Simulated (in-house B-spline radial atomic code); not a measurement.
# No⁸⁶⁺: excited configurations

Aim: the energies of several excited configurations of No⁸⁶⁺ above a reference configuration, each from its own self-consistent run.

The numbers are computed with in-house B-spline radial atomic code version 1 (Dirac-Hartree-Fock, average of configuration, Fermi nucleus, basis-set limit), except any that are marked as measured or tabulated.

## Step 1: Starting point

```
element       : nobelium (Z = 102)
charge        : +86
electrons     : 16
configuration : [Ne] 3s2 3p4
Hamiltonian   : Dirac-Coulomb
nucleus       : Fermi, rms radius 5.899 fm
```

Outer shells as boxes (Hund's rule):

[Ne] 3s2 3p4
```
[Ne] core
3s [↑↓]
3p [↑↓][↑ ][↑ ]
```

The boxes draw the filling by Hund's rule, which heavy ions in jj coupling don't follow; these runs average over all states of the configuration.

Input settings:

```ini
Z = 102
electrons = 16.0
configuration = [Ne] 3s2 3p4
hamiltonian = dirac
method = hf
spin_polarised = False
nucleus = fermi
rms_radius = 5.8989240695087215
mass_number = 259
atomic_mass = 259.100998364
speed_of_light = 137.035999084
```

The reference is known from an earlier run: -26436.648114 hartree in all. Up to eight levels, counted from the top:

```tsv
orbital	occupation	energy (eV)	<r> (bohr)
1s1/2	2	-158979.0	0.01161
2s1/2	2	-37710.7	0.04739
2p1/2	2	-36829.9	0.03775
2p3/2	4	-30213.2	0.04907
3s1/2	2	-14937.5	0.1184
3p1/2	1.33333	-14610.3	0.1098
3p3/2	2.66667	-12818.3	0.1269
```

## Step 2: [He] 2s2 2p5 3s2 3p4 5d1

Settings: those of step 1 with these lines changed.

```diff
@@ -2,3 +2,3 @@
 electrons = 16.0
-configuration = [Ne] 3s2 3p4
+configuration = [He] 2s2 2p5 3s2 3p4 5d1
 hamiltonian = dirac
```

Results of the run (chosen fields of its result record, rounded):

```text
{
  "status": "converged",
  "iterations": 7,
  "energy [hartree]": {"total": -25404.1251962, "kinetic": 35630.2519092, "nuclear": -62608.9227994, "coulomb": 1797.27769061, "exact_exchange": -222.731996681},
  "breit [hartree]": {"gaunt": 44.67574, "retardation": -3.886322, "frequency_dependence": -1.263333},
  "qed [hartree]": {"self_energy": 52.60617, "uehling": -15.81783, "wichmann_kroll": 0.9330181},
  "recoil [hartree]": 0.03697699,
  "total_with_corrections [hartree]": -25326.8407833,
  "orbitals [hartree, bohr; first row names the columns]": [
    ["name", "occ", "eps", "<r>"],
    ["1s1/2", 2.0, -5865.295, 0.011608],
    ["2s1/2", 2.0, -1399.4728, 0.047235],
    ["2p1/2", 1.6667, -1370.0265, 0.037524],
    ["2p3/2", 3.3333, -1124.9792, 0.048729],
    ["3s1/2", 2.0, -555.39412, 0.1177],
    ["3p1/2", 1.3333, -543.97754, 0.10903],
    ["3p3/2", 2.6667, -477.05359, 0.12611],
    ["5d3/2", 0.4, -160.17089, 0.37155],
    ["5d5/2", 0.6, -157.38864, 0.37901]
  ],
  "sum_r [bohr^k]": {"-1": 614.1619, "1": 1.435765, "2": 0.2792383},
  "energy_minus_base [hartree]": 1032.52292,
  "energy_minus_base_with_corrections [hartree]": 1028.79688
}
```

It took 0.36 s on 1 thread, shared host.

energy_minus_base is the energy less that of the reference run.

## Step 3: [He] 2s2 2p5 3s2 3p4 6s1

Settings: those of step 2 with these lines changed.

```diff
@@ -2,3 +2,3 @@
 electrons = 16.0
-configuration = [He] 2s2 2p5 3s2 3p4 5d1
+configuration = [He] 2s2 2p5 3s2 3p4 6s1
 hamiltonian = dirac
```

Main fields:

```text
{
  "status": "converged",
  "iterations": 7,
  "energy [hartree]": {"total": -25366.1586673, "kinetic": 35614.5227321, "nuclear": -62540.1730373, "coulomb": 1782.2076936, "exact_exchange": -222.716055667},
  "breit [hartree]": {"gaunt": 44.67975, "retardation": -3.880456, "frequency_dependence": -1.261645},
  "qed [hartree]": {"self_energy": 52.70309, "uehling": -15.8494, "wichmann_kroll": 0.9347378},
  "recoil [hartree]": 0.03701066,
  "total_with_corrections [hartree]": -25288.7955738,
  "orbitals [hartree, bohr; first row names the columns]": [
    ["name", "occ", "eps", "<r>"],
    ["1s1/2", 2.0, -5866.3016, 0.011608],
    ["2s1/2", 2.0, -1400.5699, 0.047232],
    ["2p1/2", 1.6667, -1371.0991, 0.037523],
    ["2p3/2", 3.3333, -1126.0495, 0.048727],
    ["3s1/2", 2.0, -556.32911, 0.11766],
    ["3p1/2", 1.3333, -544.90968, 0.109],
    ["3p3/2", 2.6667, -477.94576, 0.12607],
    ["6s1/2", 1.0, -120.53419, 0.54006]
  ],
  "sum_r [bohr^k]": {"-1": 613.4887, "1": 1.59956, "2": 0.4449743},
  "energy_minus_base [hartree]": 1070.48945,
  "energy_minus_base_with_corrections [hartree]": 1066.84209
}
```

Wall time 0.24 s (1 thread, shared host).

## Step 4: Configuration [Ne] 3s1 3p4 7f1

Settings: those of step 3 with these lines changed.

```diff
@@ -2,3 +2,3 @@
 electrons = 16.0
-configuration = [He] 2s2 2p5 3s2 3p4 6s1
+configuration = [Ne] 3s1 3p4 7f1
 hamiltonian = dirac
```

Main fields:

```text
{
  "status": "converged",
  "iterations": 7,
  "energy [hartree]": {"total": -25966.2662787, "kinetic": 36235.8729803, "nuclear": -63857.7512778, "coulomb": 1893.8588784, "exact_exchange": -238.246859587},
  "breit [hartree]": {"gaunt": 47.77043, "retardation": -4.218975, "frequency_dependence": -1.485268},
  "qed [hartree]": {"self_energy": 52.09536, "uehling": -15.57973, "wichmann_kroll": 0.9215742},
  "recoil [hartree]": 0.0360696,
  "total_with_corrections [hartree]": -25886.7268196,
  "orbitals [hartree, bohr; first row names the columns]": [
    ["name", "occ", "eps", "<r>"],
    ["1s1/2", 2.0, -5851.9477, 0.011614],
    ["2s1/2", 2.0, -1393.2656, 0.047387],
    ["2p1/2", 2.0, -1361.6242, 0.037715],
    ["2p3/2", 4.0, -1117.9747, 0.049016],
    ["3s1/2", 1.0, -554.74552, 0.11806],
    ["3p1/2", 1.3333, -542.19785, 0.10941],
    ["3p3/2", 2.6667, -475.82952, 0.12653],
    ["7f5/2", 0.42857, -78.768619, 0.7577],
    ["7f7/2", 0.57143, -78.343196, 0.76239]
  ],
  "sum_r [bohr^k]": {"-1": 626.3988, "1": 1.751238, "2": 0.7597926},
  "energy_minus_base [hartree]": 470.381836,
  "energy_minus_base_with_corrections [hartree]": 468.910841
}
```

Wall time 0.41 s (1 thread, shared host).

## Step 5: Configuration [Ne] 3s2 3p3 4s1

Settings: those of step 4 with these lines changed.

```diff
@@ -2,3 +2,3 @@
 electrons = 16.0
-configuration = [Ne] 3s1 3p4 7f1
+configuration = [Ne] 3s2 3p3 4s1
 hamiltonian = dirac
```

Main fields:

```text
{
  "status": "converged",
  "iterations": 7,
  "energy [hartree]": {"total": -26232.6313893, "kinetic": 36744.0886022, "nuclear": -64685.846001, "coulomb": 1953.6114844, "exact_exchange": -244.485474831},
  "breit [hartree]": {"gaunt": 47.98123, "retardation": -4.224126, "frequency_dependence": -1.414771},
  "qed [hartree]": {"self_energy": 53.24074, "uehling": -15.96292, "wichmann_kroll": 0.9420337},
  "recoil [hartree]": 0.03719096,
  "total_with_corrections [hartree]": -26152.0320126,
  "orbitals [hartree, bohr; first row names the columns]": [
    ["name", "occ", "eps", "<r>"],
    ["1s1/2", 2.0, -5847.5143, 0.011613],
    ["2s1/2", 2.0, -1389.8942, 0.047358],
    ["2p1/2", 2.0, -1357.5768, 0.037729],
    ["2p3/2", 4.0, -1114.1445, 0.049034],
    ["3s1/2", 2.0, -550.96355, 0.11819],
    ["3p1/2", 1.0, -539.42596, 0.10952],
    ["3p3/2", 2.0, -473.31789, 0.12664],
    ["4s1/2", 1.0, -288.96783, 0.22475]
  ],
  "sum_r [bohr^k]": {"-1": 634.5269, "1": 1.213451, "2": 0.162035},
  "energy_minus_base [hartree]": 204.016725,
  "energy_minus_base_with_corrections [hartree]": 203.605648
}
```

Run time: 0.22 s. Hardware: 1 thread, shared host.

## Step 6: Configuration [Ne] 3s2 3p3 6p1

Settings: those of step 5 with these lines changed.

```diff
@@ -2,3 +2,3 @@
 electrons = 16.0
-configuration = [Ne] 3s2 3p3 4s1
+configuration = [Ne] 3s2 3p3 6p1
 hamiltonian = dirac
```

Main fields:

```text
{
  "status": "converged",
  "iterations": 7,
  "energy [hartree]": {"total": -26057.7777712, "kinetic": 36482.8562191, "nuclear": -64205.4225545, "coulomb": 1907.88570594, "exact_exchange": -243.097141807},
  "breit [hartree]": {"gaunt": 47.74264, "retardation": -4.191464, "frequency_dependence": -1.426151},
  "qed [hartree]": {"self_energy": 52.89801, "uehling": -15.85359, "wichmann_kroll": 0.9361298},
  "recoil [hartree]": 0.03682184,
  "total_with_corrections [hartree]": -25977.635381,
  "orbitals [hartree, bohr; first row names the columns]": [
    ["name", "occ", "eps", "<r>"],
    ["1s1/2", 2.0, -5851.1124, 0.011613],
    ["2s1/2", 2.0, -1392.9011, 0.047354],
    ["2p1/2", 2.0, -1360.7945, 0.03772],
    ["2p3/2", 4.0, -1117.229, 0.049021],
    ["3s1/2", 2.0, -553.36239, 0.11813],
    ["3p1/2", 1.0, -542.02839, 0.10944],
    ["3p3/2", 2.0, -475.79662, 0.12649],
    ["6p1/2", 0.33333, -118.93208, 0.53589],
    ["6p3/2", 0.66667, -111.69993, 0.57153]
  ],
  "sum_r [bohr^k]": {"-1": 629.8142, "1": 1.547786, "2": 0.4570309},
  "energy_minus_base [hartree]": 378.870343,
  "energy_minus_base_with_corrections [hartree]": 378.00228
}
```

Run time: 0.21 s. Hardware: 1 thread, shared host.

## Step 7: Energies above the reference

| net move | configuration | energy above the reference (eV) | with Breit, QED, recoil (eV) | largest <r> (bohr) |
| --- | --- | --- | --- | --- |
| 3p → 4s | [Ne] 3s2 3p3 4s1 | 5551.58 | 5540.39 | 0.225 |
| 3p → 6p | [Ne] 3s2 3p3 6p1 | 10309.6 | 10286.0 | 0.572 |
| 3s → 7f | [Ne] 3s1 3p4 7f1 | 12799.7 | 12759.7 | 0.762 |
| 2p → 5d | [He] 2s2 2p5 3s2 3p4 5d1 | 28096.4 | 27995.0 | 0.379 |
| 2p → 6s | [He] 2s2 2p5 3s2 3p4 6s1 | 29129.5 | 29030.3 | 0.540 |

Quantum defects of the promoted electron, δ = n − ζ/√(−2ε) with ζ = 87 and ε its orbital energy in hartree:

| promotion | δ |
| --- | --- |
| 3p → 4s | 0.381 |
| 3p → 6p | 0.241 |
| 3s → 7f | 0.058 |
| 2p → 5d | 0.114 |
| 2p → 6s | 0.397 |

**Reading.** The energies run from 5551.58 eV (3p → 4s) to 29129.5 eV (2p → 6s). Koopmans' estimate of the ionisation threshold is 12818.3 eV; 2 configurations exceed it by over 2 % and could autoionise. Of those tabulated, the defect is largest for 6s (0.40) and least for 7f (0.06); at this charge much of the defect is relativistic. Two partly filled shells share a symmetry and can mix in the average, which may lower the energy, for: 3p → 6p; 2p → 5d; 2p → 6s. These are averages over configurations, without correlation, not spectroscopic levels.
